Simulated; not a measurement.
# Ionising americium step by step, Am⁷²⁺ to Am⁹⁴⁺

Wanted: the ionisation ladder of americium and its errors against NIST. Each value is a difference of total energies (Δ-SCF).

Program: a radial shooting solver on a logarithmic mesh, Libxc functionals. Level of theory: non-relativistic Kohn-Sham, PBE, spin-polarised, spherical densities, point nucleus; open shells are filled with parallel spins first. These are calculated values, not measurements, unless marked.

## 1. The system

| Item | Value |
| --- | --- |
| element | americium (Z = 95) |
| charges | 72 to 94 |
| first configuration | [Ar] 3d5 |
| last configuration | 1s1 |

Outer shells as boxes (Hund's rule):

Am⁷²⁺
```
[Ar] core
3d [↑ ][↑ ][↑ ][↑ ][↑ ]
```

Am⁹⁴⁺
```
1s [↑ ]
```

In the logs a row gives level, spin channel, occupation and eigenvalue; Etot, Ekin, Encl (electron-nucleus), Eh (Hartree) and Exc are energies, all in hartree; err is the last residual, it the number of iterations.

## 2. Am⁷²⁺, [Ar] 3d5

Settings of this run:

```text
Z 95
configuration [Ar] 3d5
relativity non-relativistic
functional pbe,pbe
spin polarised
nucleus point
```

The program printed:

```text
1s      1   1.0000       -4147.14411833
2s      1   1.0000        -884.64306439
2p      1   3.0000        -864.47857332
3s      1   1.0000        -350.38980566
3p      1   3.0000        -341.74322517
3d      1   5.0000        -327.09260544
1s      2   1.0000       -4147.12422697
2s      2   1.0000        -883.18535363
2p      2   3.0000        -863.43433416
3s      2   1.0000        -349.23162080
3p      2   3.0000        -340.44190347
3d      2   0.0000        -325.31255986
Etot -22127.36814432511
Ekin 22126.161586677666
Encl -46577.900842334726
Eh 2576.309566831197
Exc -251.93845549924902
err 4.38820581441993e-09
it 13
```

Highest occupied level: 3d up at -8900.6 eV.

From the orbitals of this run (lengths in bohr):

| level | occupation | energy (eV) | <r> | outermost maximum (interpolated) | 90 % within | nodes |
| --- | --- | --- | --- | --- | --- | --- |
| 2p up | 3 | -23524 | 0.05574 | 0.0441 | 0.0897 | 0 |
| 2p down | 3 | -23495 | 0.05568 | 0.0440 | 0.0896 | 0 |
| 3s up | 1 | -9534.6 | 0.1575 | 0.150 | 0.228 | 2 |
| 3s down | 1 | -9503.1 | 0.1578 | 0.150 | 0.228 | 2 |
| 3p up | 3 | -9299.3 | 0.1484 | 0.140 | 0.219 | 1 |
| 3p down | 3 | -9263.9 | 0.1488 | 0.140 | 0.220 | 1 |
| 3d up | 5 | -8900.6 | 0.1275 | 0.108 | 0.194 | 0 |
| 3d down | 0 | -8852.2 | 0.1278 | 0.108 | 0.194 | 0 |

Radial density 4πr²ρ:

| r (bohr) | 4πr²ρ (e/bohr) |
| --- | --- |
| 0.000657 | 2.958 |
| 0.000913 | 5.431 |
| 0.00127 | 9.784 |
| 0.00176 | 17.17 |
| 0.00242 | 28.72 |
| 0.00336 | 46.32 |
| 0.00467 | 69.78 |
| 0.00648 | 95.83 |
| 0.00899 | 116.5 |
| 0.0124 | 122.7 |
| 0.0172 | 115.6 |
| 0.0239 | 115.3 |
| 0.0331 | 140.7 |
| 0.0460 | 163.1 |
| 0.0639 | 135.4 |
| 0.0879 | 101.5 |
| 0.122 | 109.4 |
| 0.169 | 79.75 |
| 0.235 | 20.41 |
| 0.327 | 1.260 |

## 3. Am⁷³⁺, [Ar] 3d4

Settings of this run:

```text
Z 95
configuration [Ar] 3d4 4s0 4p0
relativity non-relativistic
functional pbe,pbe
spin polarised
nucleus point
```

The program printed:

```text
1s      1   1.0000       -4155.79060973
2s      1   1.0000        -892.73157139
2p      1   3.0000        -872.77294204
3s      1   1.0000        -356.23872861
3p      1   3.0000        -347.79705517
3d      1   4.0000        -333.69138082
4s      1   0.0000        -189.98610562
4p      1   0.0000        -186.15310604
1s      2   1.0000       -4155.77434939
2s      2   1.0000        -891.51340873
2p      2   3.0000        -871.90281196
3s      2   1.0000        -355.27704584
3p      2   3.0000        -346.71084305
3d      2   0.0000        -332.19629440
4s      2   0.0000        -189.64638439
4p      2   0.0000        -185.77970298
Etot -21796.9786853306
Ekin 21795.83520510765
Encl -45760.55720973526
Eh 2410.88917690265
Exc -243.14585760563614
err 3.750972258722922e-09
it 13
```

Ionisation energy of Am⁷²⁺: 8990.4 eV. 3d up is the highest filled level (-9080.2 eV).

## 4. Am⁷⁴⁺, [Ar] 3d3

Settings of this run:

```text
Z 95
configuration [Ar] 3d3
relativity non-relativistic
functional pbe,pbe
spin polarised
nucleus point
```

The program printed:

```text
1s      1   1.0000       -4164.51999282
2s      1   1.0000        -900.87054112
2p      1   3.0000        -881.12891572
3s      1   1.0000        -362.11220511
3p      1   3.0000        -353.87657939
3d      1   3.0000        -340.31787324
1s      2   1.0000       -4164.50751187
2s      2   1.0000        -899.91254410
2p      2   3.0000        -880.44675539
3s      2   1.0000        -361.36133335
3p      2   3.0000        -353.02340364
3d      2   0.0000        -339.13555834
Etot -21459.976124587094
Ekin 21458.89600938566
Encl -44935.371881377985
Eh 2251.0689151507386
Exc -234.56916774550677
err 2.963409409916056e-09
it 13
```

Removing an electron from Am⁷³⁺ costs 9170.3 eV. 3d up is the highest filled level (-9260.5 eV).

## 5. Am⁷⁵⁺, [Ar] 3d2

Settings of this run:

```text
Z 95
configuration [Ar] 3d2
relativity non-relativistic
functional pbe,pbe
spin polarised
nucleus point
```

The program printed:

```text
1s      1   1.0000       -4173.33187531
2s      1   1.0000        -909.05506400
2p      1   3.0000        -889.54317226
3s      1   1.0000        -368.00726454
3p      1   3.0000        -359.97770708
3d      1   2.0000        -346.96545114
1s      2   1.0000       -4173.32334116
2s      2   1.0000        -908.38215230
2p      2   3.0000        -889.06563113
3s      2   1.0000        -367.48422602
3p      2   3.0000        -359.37929434
3d      2   0.0000        -346.12994228
Etot -21116.335880661853
Ekin 21115.31946109191
Encl -44102.379266663214
Eh 2096.9657065425886
Exc -226.24178163313582
err 2.3183787434318563e-09
it 13
```

Ionisation energy of Am⁷⁴⁺: 9350.9 eV. Highest occupied level: 3d up at -9441.4 eV.

## 6. Am⁷⁶⁺, [Ar] 3d1

Settings of this run:

```text
Z 95
configuration [Ar] 3d1
relativity non-relativistic
functional pbe,pbe
spin polarised
nucleus point
```

The program printed:

```text
1s      1   1.0000       -4182.22575748
2s      1   1.0000        -917.27822675
2p      1   3.0000        -898.01102086
3s      1   1.0000        -373.91988561
3p      1   3.0000        -366.09474319
3d      1   1.0000        -353.62472645
1s      2   1.0000       -4182.22136727
2s      2   1.0000        -916.92150624
2p      2   3.0000        -897.75878981
3s      2   1.0000        -373.64540544
3p      2   3.0000        -365.77814325
3d      2   0.0000        -353.17892063
Etot -20766.041274915
Ekin 20765.08899332613
Encl -43261.62221727277
Eh 1948.6969169336085
Exc -218.20496790196555
err 1.6627176242339976e-09
it 13
```

Ionisation energy of Am⁷⁵⁺: 9532.0 eV. The top filled level is 3d up, -9622.6 eV.

## 7. Am⁷⁷⁺, [Ar]

Settings of this run:

```text
Z 95
configuration [Ar]
relativity non-relativistic
functional pbe,pbe
spin polarised
nucleus point
```

The program printed:

```text
1s      1   1.0000       -4191.20097110
2s      1   1.0000        -925.52970998
2p      1   3.0000        -906.52540945
3s      1   1.0000        -379.84444874
3p      1   3.0000        -372.21945227
1s      2   1.0000       -4191.20097110
2s      2   1.0000        -925.52970998
2p      2   3.0000        -906.52540945
3s      2   1.0000        -379.84444874
3p      2   3.0000        -372.21945227
Etot -20409.087076625834
Ekin 20408.199629161256
Encl -42413.15617960669
Eh 1806.3808985161627
Exc -210.51142469656446
err 1.008678655948879e-09
it 13
```

Removing an electron from Am⁷⁶⁺ costs 9713.2 eV. Highest occupied level: 3p at -10128.6 eV.

## 8. Am⁷⁸⁺, [Ne] 3s2 3p5

Settings of this run:

```text
Z 95
configuration [Ne] 3s2 3p5
relativity non-relativistic
functional pbe,pbe
spin polarised
nucleus point
```

The program printed:

```text
1s      1   1.0000       -4200.23010444
2s      1   1.0000        -933.16541291
2p      1   3.0000        -914.44061325
3s      1   1.0000        -385.73928823
3p      1   3.0000        -378.31799548
1s      2   1.0000       -4200.06361350
2s      2   1.0000        -933.05315564
2p      2   3.0000        -914.27345027
3s      2   1.0000        -385.30639220
3p      2   2.0000        -377.86545340
Etot -20034.040603393387
Ekin 20033.227449527258
Encl -41544.202056620124
Eh 1680.2769884315996
Exc -203.3429847321197
err 1.5655973785838051e-09
it 13
```

Ionisation energy of Am⁷⁷⁺: 10205.5 eV. 3p down is the highest filled level (-10282.2 eV).

## 9. Am⁷⁹⁺, [Ne] 3s2 3p4

Settings of this run:

```text
Z 95
configuration [Ne] 3s2 3p4
relativity non-relativistic
functional pbe,pbe
spin polarised
nucleus point
```

The program printed:

```text
1s      1   1.0000       -4209.32309340
2s      1   1.0000        -940.84561944
2p      1   3.0000        -922.40418263
3s      1   1.0000        -391.66170027
3p      1   3.0000        -384.44763494
1s      2   1.0000       -4208.98349956
2s      2   1.0000        -940.60603858
2p      2   3.0000        -922.05609000
3s      2   1.0000        -390.69298938
3p      2   1.0000        -383.44252096
Etot -19653.378841438374
Ekin 19652.642222153696
Encl -40668.966906733825
Eh 1559.5706401333482
Exc -196.6247969915932
err 1.788806492802898e-09
it 13
```

Removing an electron from Am⁷⁸⁺ costs 10358.3 eV. Highest occupied level: 3p down at -10434.0 eV.

## 10. Am⁸⁰⁺, [Ne] 3s2 3p3

Settings of this run:

```text
Z 95
configuration [Ne] 3s2 3p3
relativity non-relativistic
functional pbe,pbe
spin polarised
nucleus point
```

The program printed:

```text
1s      1   1.0000       -4218.47879264
2s      1   1.0000        -948.56975686
2p      1   3.0000        -930.41541715
3s      1   1.0000        -397.61014158
3p      1   3.0000        -390.60706926
1s      2   1.0000       -4217.95895037
2s      2   1.0000        -948.17530118
2p      2   3.0000        -929.86432349
3s      2   1.0000        -395.93700248
3p      2   0.0000        -388.89125792
Etot -19267.198234522544
Ekin 19266.54143523563
Encl -39787.58570735093
Eh 1444.3340693311657
Exc -190.4880317384085
err 1.291280194372649e-09
it 13
```

Ionisation energy of Am⁷⁹⁺: 10508.5 eV. 3p up is the highest filled level (-10629.0 eV).

## 11. Am⁸¹⁺, [Ne] 3s2 3p2

Settings of this run:

```text
Z 95
configuration [Ne] 3s2 3p2
relativity non-relativistic
functional pbe,pbe
spin polarised
nucleus point
```

The program printed:

```text
1s      1   1.0000       -4227.54573157
2s      1   1.0000        -956.23332326
2p      1   3.0000        -938.31608182
3s      1   1.0000        -403.15672255
3p      1   2.0000        -396.34666044
1s      2   1.0000       -4227.19219280
2s      2   1.0000        -955.95040239
2p      2   3.0000        -937.93162978
3s      2   1.0000        -401.91345917
3p      2   0.0000        -395.08028740
Etot -18873.71719760915
Ekin 18873.11183103264
Encl -38898.12922002547
Eh 1334.4671704886077
Exc -183.1669791049278
err 1.189457661522056e-09
it 13
```

Ionisation energy of Am⁸⁰⁺: 10707.2 eV. Highest occupied level: 3p up at -10785.1 eV.

## 12. Am⁸²⁺, [Ne] 3s2 3p1

Settings of this run:

```text
Z 95
configuration [Ne] 3s2 3p1 4s0 3d0
relativity non-relativistic
functional pbe,pbe
spin polarised
nucleus point
```

The program printed:

```text
1s      1   1.0000       -4236.66962204
2s      1   1.0000        -963.92541285
2p      1   3.0000        -946.25065232
3s      1   1.0000        -408.62569942
3p      1   1.0000        -402.01487780
4s      1   0.0000        -224.37642628
3d      1   0.0000        -392.23298840
1s      2   1.0000       -4236.48918018
2s      2   1.0000        -963.76962938
2p      2   3.0000        -946.04702115
3s      2   1.0000        -407.91737129
3p      2   0.0000        -401.30021011
4s      2   0.0000        -224.12189834
3d      2   0.0000        -391.67205714
Etot -18474.528383957597
Ekin 18473.97263298
Encl -38002.392806827425
Eh 1230.1967391367348
Exc -176.3049492469055
err 9.157655606973078e-10
it 13
```

E(Am⁸²⁺) − E(Am⁸¹⁺) = 10862.5 eV. Highest occupied level: 3p up at -10939.4 eV.

## 13. Am⁸³⁺, [Ne] 3s2

Settings of this run:

```text
Z 95
configuration [Ne] 3s2 3p0 4s0
relativity non-relativistic
functional pbe,pbe
spin polarised
nucleus point
```

The program printed:

```text
1s      1   1.0000       -4245.84875867
2s      1   1.0000        -971.63243819
2p      1   3.0000        -954.20980743
3s      1   1.0000        -413.94651730
3p      1   0.0000        -407.54914199
4s      1   0.0000        -228.09519040
1s      2   1.0000       -4245.84875867
2s      2   1.0000        -971.63243819
2p      2   3.0000        -954.20980743
3s      2   1.0000        -413.94651730
3p      2   0.0000        -407.54914199
4s      2   0.0000        -228.09519040
Etot -18069.731867565228
Ekin 18069.222663635217
Encl -37100.51155356635
Eh 1131.5937360266366
Exc -170.03671366072956
err 4.299317862347553e-10
it 13
```

Ionisation energy of Am⁸²⁺: 11015.1 eV. Highest occupied level: 3s at -11264.1 eV.

## 14. Am⁸⁴⁺, [Ne] 3s1

Settings of this run:

```text
Z 95
configuration [Ne] 3s1
relativity non-relativistic
functional pbe,pbe
spin polarised
nucleus point
```

The program printed:

```text
1s      1   1.0000       -4254.55284748
2s      1   1.0000        -979.09098043
2p      1   3.0000        -961.87202290
3s      1   1.0000        -419.81519002
1s      2   1.0000       -4254.37570490
2s      2   1.0000        -978.85032462
2p      2   3.0000        -961.67130695
3s      2   0.0000        -418.65466522
Etot -17653.323081332543
Ekin 17652.8584903867
Encl -36185.855193771815
Eh 1044.4941040198105
Exc -164.82048196723773
err 3.9793490567455423e-10
it 13
```

Ionisation energy of Am⁸³⁺: 11331.1 eV. Highest occupied level: 3s up at -11423.8 eV.

## 15. Am⁸⁵⁺, [Ne]

Settings of this run:

```text
Z 95
configuration [Ne]
relativity non-relativistic
functional pbe,pbe
spin polarised
nucleus point
```

The program printed:

```text
1s      1   1.0000       -4263.13208084
2s      1   1.0000        -986.34255626
2p      1   3.0000        -969.37113176
1s      2   1.0000       -4263.13208084
2s      2   1.0000        -986.34255626
2p      2   3.0000        -969.37113176
Etot -17231.0347280223
Ekin 17230.587248551827
Encl -35264.88546757237
Eh 962.8543358725899
Exc -159.59084487434654
err 1.3711626369251505e-08
it 12
```

Removing an electron from Am⁸⁴⁺ costs 11491.1 eV. 2p is the highest filled level (-26378 eV).

## 16. Am⁸⁶⁺, [He] 2s2 2p5

Settings of this run:

```text
Z 95
configuration [He] 2s2 2p5
relativity non-relativistic
functional pbe,pbe
spin polarised
nucleus point
```

The program printed:

```text
1s      1   1.0000       -4284.76912008
2s      1   1.0000       -1000.98457135
2p      1   3.0000        -985.64259230
1s      2   1.0000       -4284.08965691
2s      2   1.0000        -999.96821680
2p      2   2.0000        -984.35919407
Etot -16254.158133611396
Ekin 16253.779217947427
Encl -33164.3500291995
Eh 800.9090867404223
Exc -144.4964090997451
err 1.0686960485147031e-08
it 12
```

E(Am⁸⁶⁺) − E(Am⁸⁵⁺) = 26582 eV. The top filled level is 2p down, -26786 eV.

## 17. Am⁸⁷⁺, [He] 2s2 2p4

Settings of this run:

```text
Z 95
configuration [He] 2s2 2p4
relativity non-relativistic
functional pbe,pbe
spin polarised
nucleus point
```

The program printed:

```text
1s      1   1.0000       -4306.56131605
2s      1   1.0000       -1015.70607686
2p      1   3.0000       -1002.01830893
1s      2   1.0000       -4305.08925254
2s      2   1.0000       -1013.42241193
2p      2   1.0000        -999.14035041
Etot -15262.384100058627
Ekin 15262.076987846433
Encl -31048.04655874893
Eh 654.2919051564452
Exc -130.70643431257528
err 1.087041806236629e-08
it 12
```

E(Am⁸⁷⁺) − E(Am⁸⁶⁺) = 26988 eV. The top filled level is 2p down, -27188 eV.

## 18. Am⁸⁸⁺, [He] 2s2 2p3

Settings of this run:

```text
Z 95
configuration [He] 2s2 2p3
relativity non-relativistic
functional pbe,pbe
spin polarised
nucleus point
```

The program printed:

```text
1s      1   1.0000       -4328.50426385
2s      1   1.0000       -1030.50306840
2p      1   3.0000       -1018.49405535
1s      2   1.0000       -4326.03536336
2s      2   1.0000       -1026.49977831
2p      2   0.0000       -1013.49131538
Etot -14256.019037181803
Ekin 14255.790616812954
Encl -28916.395117147626
Eh 523.2264502414747
Exc -118.64098708860563
err 6.210814420915145e-09
it 12
```

Removing an electron from Am⁸⁷⁺ costs 27385 eV. The top filled level is 2p up, -27715 eV.

## 19. Am⁸⁹⁺, [He] 2s2 2p2

Settings of this run:

```text
Z 95
configuration [He] 2s2 2p2
relativity non-relativistic
functional pbe,pbe
spin polarised
nucleus point
```

The program printed:

```text
1s      1   1.0000       -4349.95349140
2s      1   1.0000       -1044.37590053
2p      1   2.0000       -1033.79664096
1s      2   1.0000       -4348.15874379
2s      2   1.0000       -1041.38347103
2p      2   0.0000       -1030.06662608
Etot -13229.861782638156
Ekin 13229.67388469033
Encl -26764.079452910875
Eh 407.71697695989815
Exc -103.17319137750886
err 5.0623277910197074e-09
it 12
```

Removing an electron from Am⁸⁸⁺ costs 27923 eV. 2p up is the highest filled level (-28131 eV).

## 20. Am⁹⁰⁺, [He] 2s2 2p1

Settings of this run:

```text
Z 95
configuration [He] 2s2 2p1
relativity non-relativistic
functional pbe,pbe
spin polarised
nucleus point
```

The program printed:

```text
1s      1   1.0000       -4371.43996086
2s      1   1.0000       -1058.07425187
2p      1   1.0000       -1048.88432611
1s      2   1.0000       -4370.43625213
2s      2   1.0000       -1056.34748423
2p      2   0.0000       -1046.74568107
Etot -12188.496116009579
Ekin 12188.347136437296
Encl -24595.99777720725
Eh 308.1894545066738
Exc -89.03492974629958
err 1.1690515138139034e-08
it 11
```

Ionisation energy of Am⁸⁹⁺: 28337 eV. Highest occupied level: 2p up at -28542 eV.

## 21. Am⁹¹⁺, [He] 2s2

Settings of this run:

```text
Z 95
configuration [He] 2s2
relativity non-relativistic
functional pbe,pbe
spin polarised
nucleus point
```

The program printed:

```text
1s      1   1.0000       -4392.86238586
2s      1   1.0000       -1071.38761853
1s      2   1.0000       -4392.86238586
2s      2   1.0000       -1071.38761853
Etot -11132.241040266592
Ekin 11132.128204819144
Encl -22412.5706259898
Eh 224.86006503478472
Exc -76.65868413072238
err 1.6909219016515508e-08
it 10
```

Removing an electron from Am⁹⁰⁺ costs 28742 eV. The top filled level is 2s, -29154 eV.

## 22. Am⁹²⁺, [He] 2s1

Settings of this run:

```text
Z 95
configuration [He] 2s1
relativity non-relativistic
functional pbe,pbe
spin polarised
nucleus point
```

The program printed:

```text
1s      1   1.0000       -4412.43737773
2s      1   1.0000       -1085.40836623
1s      2   1.0000       -4411.42348875
2s      2   0.0000       -1080.68131442
Etot -10055.415532253119
Ekin 10055.356454392295
Encl -20208.117900247587
Eh 164.66466483823757
Exc -67.31875123606363
err 1.1738402791612389e-08
it 10
```

E(Am⁹²⁺) − E(Am⁹¹⁺) = 29302 eV. 2s up is the highest filled level (-29535 eV).

## 23. Am⁹³⁺, [He]

Settings of this run:

```text
Z 95
configuration [He]
relativity non-relativistic
functional pbe,pbe
spin polarised
nucleus point
```

The program printed:

```text
1s      1   1.0000       -4431.09207226
1s      2   1.0000       -4431.09207226
Etot -8964.552173004717
Ekin 8964.503827719442
Encl -17989.378545768588
Eh 118.28053280863409
Exc -57.957987764203764
err 3.9279939147527174e-11
it 13
```

Removing an electron from Am⁹²⁺ costs 29684 eV. 1s is the highest filled level (-120576 eV).

## 24. Am⁹⁴⁺, 1s1

Settings of this run:

```text
Z 95
configuration 1s1
relativity non-relativistic
functional pbe,pbe
spin polarised
nucleus point
```

The program printed:

```text
1s      1   1.0000       -4490.18027134
Etot -4511.88360559144
Ekin 4511.87758480331
Encl -9024.376801240898
Eh 29.681152531063933
Exc -29.065541684915665
err 1.5794275814228298e-08
it 11
```

Removing an electron from Am⁹³⁺ costs 121163 eV. 1s up is the highest filled level (-122184 eV).

## 25. Results

| species | configuration | Δ-SCF (eV) | −ε(HOMO) (eV) | NIST (eV) | error (%) |
| --- | --- | --- | --- | --- | --- |
| Am⁷²⁺ | [Ar] 3d5 | 8990.4 | 8900.6 | 8950 (theory) | +0.5 |
| Am⁷³⁺ | [Ar] 3d4 | 9170.3 | 9080.2 | 9380 (theory) | -2.2 |
| Am⁷⁴⁺ | [Ar] 3d3 | 9350.9 | 9260.5 | 9560 (theory) | -2.2 |
| Am⁷⁵⁺ | [Ar] 3d2 | 9532.0 | 9441.4 | 9770 (theory) | -2.4 |
| Am⁷⁶⁺ | [Ar] 3d1 | 9713.2 | 9622.6 | 9960 (theory) | -2.5 |
| Am⁷⁷⁺ | [Ar] | 10205.5 | 10128.6 | 10490 (theory) | -2.7 |
| Am⁷⁸⁺ | [Ne] 3s2 3p5 | 10358.3 | 10282.2 | 10650 (theory) | -2.7 |
| Am⁷⁹⁺ | [Ne] 3s2 3p4 | 10508.5 | 10434.0 | 10830 (theory) | -3.0 |
| Am⁸⁰⁺ | [Ne] 3s2 3p3 | 10707.2 | 10629.0 | 11000 (theory) | -2.7 |
| Am⁸¹⁺ | [Ne] 3s2 3p2 | 10862.5 | 10785.1 | 12400 (theory) | -12.4 |
| Am⁸²⁺ | [Ne] 3s2 3p1 | 11015.1 | 10939.4 | 12600 (theory) | -12.6 |
| Am⁸³⁺ | [Ne] 3s2 | 11331.1 | 11264.1 | 13000 (theory) | -12.8 |
| Am⁸⁴⁺ | [Ne] 3s1 | 11491.1 | 11423.8 | 13190 (theory) | -12.9 |
| Am⁸⁵⁺ | [Ne] | 26582 | 26378 | 27110 (theory) | -1.9 |
| Am⁸⁶⁺ | [He] 2s2 2p5 | 26988 | 26786 | 27550 (theory) | -2.0 |
| Am⁸⁷⁺ | [He] 2s2 2p4 | 27385 | 27188 | 28040 (theory) | -2.3 |
| Am⁸⁸⁺ | [He] 2s2 2p3 | 27923 | 27715 | 28500 (theory) | -2.0 |
| Am⁸⁹⁺ | [He] 2s2 2p2 | 28337 | 28131 | 33700 (theory) | -15.9 |
| Am⁹⁰⁺ | [He] 2s2 2p1 | 28742 | 28542 | 34300 (theory) | -16.2 |
| Am⁹¹⁺ | [He] 2s2 | 29302 | 29154 | 35100 (theory) | -16.5 |
| Am⁹²⁺ | [He] 2s1 | 29684 | 29535 | 35549 (theory) | -16.5 |
| Am⁹³⁺ | [He] | 121163 | 120576 | 139770 (theory) | -13.3 |
| Am⁹⁴⁺ | 1s1 | 122775 | 122184 | 142154 (theory) | -13.6 |

What this shows: Reference values: NIST Atomic Spectra Database (exp. measured, semi-emp. semi-empirical, theory a theoretical value adopted there). The steepest step, after dividing by the final charge, comes at Am⁹³⁺ in [He], where the value goes from 29684 to 121163 eV. There the highest level belongs to another shell. Minus the highest eigenvalue gives 99 to 100 % of the Δ-SCF value along the ladder. Relativity is left out here, which matters for elements this heavy. Open shells are spherical and high-spin; term and fine-structure splittings are not resolved.

Run times: 23 timed runs behind this needed 0.04 to 0.17 s of wall time each (median 0.1 s), on one thread (processor not recorded).
